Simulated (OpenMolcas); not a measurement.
# Cr²⁺ among point charges: CASSCF levels and susceptibility, part 2 of 2

How does a field of 6 point charges split the states of Cr²⁺, and what χT follows?

OpenMolcas 26.06; ANO-RCC-VTZP, DKH2, active space 4 electrons in 5 orbitals (3d), orbitals: per spin and parity. Surroundings: 6 point charges of -2 e arranged as a trigonal prism (D3h), 1.99 Å from the ion, with a polar angle of 57.0° against the regular 49.1°. The active orbitals were held to one l.

### 6 RASSI: spin-orbit coupling between the states

Contents of a.inp:

```
&RASSI
NrOfJobIphs=3 5 45 50
1 2 3 4 5
1 2 3 4 5 6 7 8 9 10 11 12 13 14 15 16 17 18 19 20 21 22 23 24 25 26 27
28 29 30 31 32 33 34 35 36 37 38 39 40 41 42 43 44 45
1 2 3 4 5 6 7 8 9 10 11 12 13 14 15 16 17 18 19 20 21 22 23 24 25 26 27
28 29 30 31 32 33 34 35 36 37 38 39 40 41 42 43 44 45 46 47 48 49 50
IphNames
JOB001
JOB002
JOB003
EJob
SpinOrbit
DIPRint=1.0
SOCoupling=1000.0
Subsets=2
Property=9
'ANGMOM' 1 'ANGMOM' 2 'ANGMOM' 3 'MLTPL  1' 1 'MLTPL  1' 2 'MLTPL  1' 3
'AMFI' 1 'AMFI' 2 'AMFI' 3
SOProperty=3
'ANGMOM' 1 'ANGMOM' 2 'ANGMOM' 3
```

What it wrote:

```text
SPIN-FREE ENERGIES:
  (Shifted by EMIN (a.u.) =      -1055.2659105522)

 SF State       Relative EMIN(au)   Rel lowest level(eV)    D:o, cm**(-1)      L_eff

     1             0.0000000000        0.0000000000              0.0000         2.0
     2             0.0000000007        0.0000000177              0.0001         2.0
     3             0.0014974696        0.0407482234            328.6566         2.0
     4             0.0014974696        0.0407482234            328.6566         2.0
     5             0.0256129241        0.6969631706           5621.3871         2.0
     6             0.0681430684        1.8542673551          14955.6748         4.0
     7             0.0768171723        2.0903017458          16859.4206         4.0
     8             0.0768171723        2.0903017458          16859.4206         4.0
     9             0.0779641947        2.1215138158          17111.1629         4.4
    10             0.0779641947        2.1215138158          17111.1629         4.4
    11             0.0901709059        2.4536753499          19790.2263         5.0
    12             0.0901709059        2.4536753499          19790.2263         5.0
    13             0.0907365557        2.4690674641          19914.3721         4.8
    14             0.0907365564        2.4690674819          19914.3723         4.8
    15             0.0996036015        2.7103520721          21860.4637         4.8
    16             0.0996036015        2.7103520721          21860.4637         4.8
    17             0.1010469742        2.7496282428          22177.2474         3.6
    18             0.1019269436        2.7735734314          22370.3784         2.6
    19             0.1019269436        2.7735734314          22370.3784         2.6
    20             0.1071281152        2.9151045204          23511.9036         3.4
    21             0.1071281152        2.9151045204          23511.9036         3.4
    22             0.1094220857        2.9775266387          24015.3719         3.6
    23             0.1094220865        2.9775266592          24015.3721         3.6
    24             0.1110439552        3.0216599540          24371.3311         4.2
    25             0.1110439552        3.0216599540          24371.3311         4.2
    51             0.1118518308        3.0436433711          24548.6393         5.2
    52             0.1118518308        3.0436433711          24548.6393         5.2
    26             0.1165726445        3.1721032544          25584.7382         3.6
    27             0.1165726445        3.1721032544          25584.7382         3.6
    28             0.1171208424        3.1870204814          25705.0537         2.1
    53             0.1175534129        3.1987913236          25799.9920         4.4
    30             0.1231986463        3.3524059492          27038.9775         3.9
    29             0.1231986463        3.3524059492          27038.9775         3.9
    31             0.1243926303        3.3848959086          27301.0267         3.8
    54             0.1249064108        3.3988765881          27413.7885         5.8
    55             0.1249064108        3.3988765881          27413.7885         5.8
    56             0.1252124721        3.4072049416          27480.9612         4.8
    57             0.1252124721        3.4072049416          27480.9612         4.8
    32             0.1297082285        3.5295407054          28467.6656         4.2
    33             0.1297082285        3.5295407054          28467.6656         4.2
Eigenvalues of complex Hamiltonian:
   -----------------------------------
  (Shifted by EMIN (a.u.) =      -1055.2659105522)

 SO State       Relative EMIN(au)   Rel lowest level(eV)    D:o, cm**(-1)     J-value

     1            -0.0013174873        0.0000000000              0.0000         1.1
     2            -0.0013126463        0.0001317286              1.0625         1.2
     3            -0.0008204208        0.0135258668            109.0935         1.7
     4            -0.0008204208        0.0135258665            109.0935         1.7
     5            -0.0002728221        0.0284267858            229.2775         1.8
     6            -0.0002728216        0.0284268017            229.2776         1.8
     7             0.0003436308        0.0452013248            364.5733         1.7
     8             0.0003436308        0.0452013248            364.5733         1.7
     9             0.0008645280        0.0593756591            478.8970         2.1
    10             0.0008645280        0.0593756591            478.8970         2.1
    11             0.0010802723        0.0652463618            526.2474         1.6
    12             0.0010802723        0.0652463618            526.2474         1.6
    13             0.0012361514        0.0694880470            560.4589         2.8
    14             0.0013154198        0.0716450510            577.8563         2.9
    15             0.0016453377        0.0806225747            650.2649         3.1
    16             0.0016453377        0.0806225750            650.2649         3.1
    17             0.0019645694        0.0893093120            720.3282         3.1
    18             0.0019645694        0.0893093101            720.3282         3.1
    19             0.0022212647        0.0962943468            776.6663         2.6
    20             0.0022212647        0.0962943468            776.6663         2.6
    21             0.0255943468        0.7323083117           5906.4649         2.4
    22             0.0255943468        0.7323083117           5906.4649         2.4
    23             0.0256117933        0.7327830540           5910.2939         2.9
    24             0.0256117933        0.7327830540           5910.2939         2.9
    25             0.0256175918        0.7329408385           5911.5665         3.1
    26             0.0678721155        1.8827450034          15185.3625         4.0
    27             0.0680587062        1.8878223952          15226.3145         4.0
    28             0.0680587062        1.8878223952          15226.3145         4.0
    29             0.0754771633        2.0896888968          16854.4776         3.0
    30             0.0754771633        2.0896888969          16854.4776         3.0
    31             0.0767940761        2.1255239220          17143.5066         3.2
    32             0.0767940761        2.1255239220          17143.5066         3.2
    33             0.0774041047        2.1421236450          17277.3924         4.4
    34             0.0775317650        2.1455974576          17305.4106         4.6
    35             0.0779500508        2.1569795945          17397.2137         4.6
    36             0.0779500508        2.1569795946          17397.2137         4.6
    37             0.0780292625        2.1591350542          17414.5986         3.0
    38             0.0780292625        2.1591350542          17414.5986         3.0
    39             0.0784545744        2.1707083812          17507.9438         4.4
    40             0.0784545744        2.1707083813          17507.9438         4.4
    41             0.0894791454        2.4707022406          19927.5575         2.0
Weights of the five most important spin-orbit-free states for each spin-orbit state.

 SO State  Total energy (au)           Spin-free states, spin, and weights
 -------------------------------------------------------------------------------------------------------
    1        -0.001317       1 2.0  0.4724    2 2.0  0.4724    3 2.0  0.0273    4 2.0  0.0273    5 2.0  0.0001
    2        -0.001313       1 2.0  0.4740    2 2.0  0.4740    3 2.0  0.0257    4 2.0  0.0257   19 1.0  0.0001
    3        -0.000820       1 2.0  0.4553    2 2.0  0.4553    4 2.0  0.0889   18 1.0  0.0001    5 2.0  0.0001
    4        -0.000820       1 2.0  0.4553    2 2.0  0.4553    3 2.0  0.0889   19 1.0  0.0001    5 2.0  0.0001
    5        -0.000273       1 2.0  0.8926    4 2.0  0.0535    3 2.0  0.0535    5 2.0  0.0001   19 1.0  0.0000
    6        -0.000273       2 2.0  0.8926    3 2.0  0.0535    4 2.0  0.0535    5 2.0  0.0001   18 1.0  0.0000
    7         0.000344       2 2.0  0.4509    1 2.0  0.4509    3 2.0  0.0489    4 2.0  0.0489    7 1.0  0.0001
    8         0.000344       2 2.0  0.4509    1 2.0  0.4509    3 2.0  0.0489    4 2.0  0.0489    8 1.0  0.0001
    9         0.000865       4 2.0  0.4992    3 2.0  0.4992    5 2.0  0.0008    6 1.0  0.0003    2 2.0  0.0002
   10         0.000865       4 2.0  0.4992    3 2.0  0.4992    5 2.0  0.0008    6 1.0  0.0003    2 2.0  0.0002
   11         0.001080       2 2.0  0.4997    1 2.0  0.4997    8 1.0  0.0002    7 1.0  0.0002   29 1.0  0.0001
   12         0.001080       2 2.0  0.4997    1 2.0  0.4997    7 1.0  0.0002    8 1.0  0.0002   29 1.0  0.0001
```

Time for these steps: 37 s (1 thread of Arm Neoverse V1, shared host).

States without spin-orbit coupling:

| state | degeneracy | E (cm-1) | free-ion L (%) |
| --- | --- | --- | --- |
| 5E | 2 | 0 | D (100) |
| 5E | 2 | 329 | D (100) |
| 5A1 | 1 | 5621 | D (100) |
| 3A2 | 1 | 14956 | H (59) |
| triplet | 2 | 16859 | F (43) |
| 3E | 2 | 17111 | H (75) |
| 3E | 2 | 19790 | H (100) |
| 3E | 2 | 19914 | H (90) |
| 3E | 2 | 21860 | H (80) |
| 3A2 | 1 | 22177 | F (40) |
| 3E | 2 | 22370 | P (53) |
| 3E | 2 | 23512 | F (58) |
| 3E | 2 | 24015 | G (56) |
| triplet | 2 | 24371 | G (71) |
| 1E | 2 | 24549 | I (59) |
| 3E | 2 | 25585 | F (46) |
| 3A2 | 1 | 25705 | P (57) |
| 1A1 | 1 | 25800 | G (64) |
| triplet | 2 | 27039 | F (55) |
| 3A1 | 1 | 27301 | G (88) |
| singlet | 2 | 27414 | I (92) |
| 1E | 2 | 27481 | G (49) |
| 3E | 2 | 28468 | G (80) |
| 3E | 2 | 28540 | G (47) |

With spin-orbit coupling:

```tsv
E (cm-1)	Degeneracy	Label	2S+1	g
0.0	1	A1	5	
1.1	1	A2	5	
109.1	2	E	5	0.00 0.00 0.17
229.3	2	E	5	0.00 0.00 4.22
364.6	2		5	0.00 0.00 8.20
478.9	2	E	5	0.00 0.00 6.00
526.2	2	E	5	0.00 0.00 12.01
560.5	1	A1	5	
577.9	1	A2	5	
650.3	2	E	5	0.00 0.00 1.83
720.3	2	E	5	0.00 0.00 5.79
776.7	2		5	0.00 0.00 9.81
5906	2	E	5	0.00 0.00 8.01
5910	2	E	5	0.00 0.00 4.00
5912	1	A1	5	
15185	1	A1	3	
15226	2	E	3	0.00 0.00 3.99
16854	2	E	3	0.00 0.00 2.00
17144	2		3	0.00 0.00 6.00
17277	1	A2	3	
17305	1	A1	3	
17397	2	E	3	0.00 0.00 2.01
17415	2	E	3	0.00 0.00 10.00
17508	2	E	3	0.00 0.00 6.00
```

The table of states holds 24 of 58 computed; the rest, higher up, is left out. Labels of spin-orbit levels are those of the rotation subgroup (D3 for D3h). Principal g values are given for doublets only; a zero marks a field direction without first-order Zeeman splitting.

Powder χT (cm³ K/mol): 0.48 at 2 K, 0.53 at 5 K, 0.58 at 10 K, 0.69 at 20 K, 0.97 at 50 K, 1.31 at 100 K, 1.59 at 150 K, 1.84 at 200 K, 2.07 at 250 K, 2.26 at 300 K.

### 7 Summary of results

What follows sums up all 2 parts.

| quantity | value |
| --- | --- |
| method | CASSCF |
| spin-free ground state | 5E, 2-fold in its orbital part |
| first state of the same spin within the active space | 5E at 329 cm⁻¹ |
| lowest level | 1-fold A1 |
| next level | 1.1 cm⁻¹ |
| χT at 300 K | 2.26 cm³ K/mol |
| effective moment at 300 K | 4.25 μB |

The spin-free ground state (5E) comes to 100 % from free-ion D terms and keeps the highest spin of the shell. χT at 300 K is 2.26, against 3.01 cm³ K/mol for the spin alone, so spin-orbit coupling lowers it. An active space of the d shell alone favours high spin; real ions in strong fields can be low spin. The field of point charges can differ much from that of real complexes. With metal d orbitals alone active, the gaps between spin states are rough; where two lie within a few thousand cm-1, their order is open. This is an electrostatic model: the charges have no orbitals.
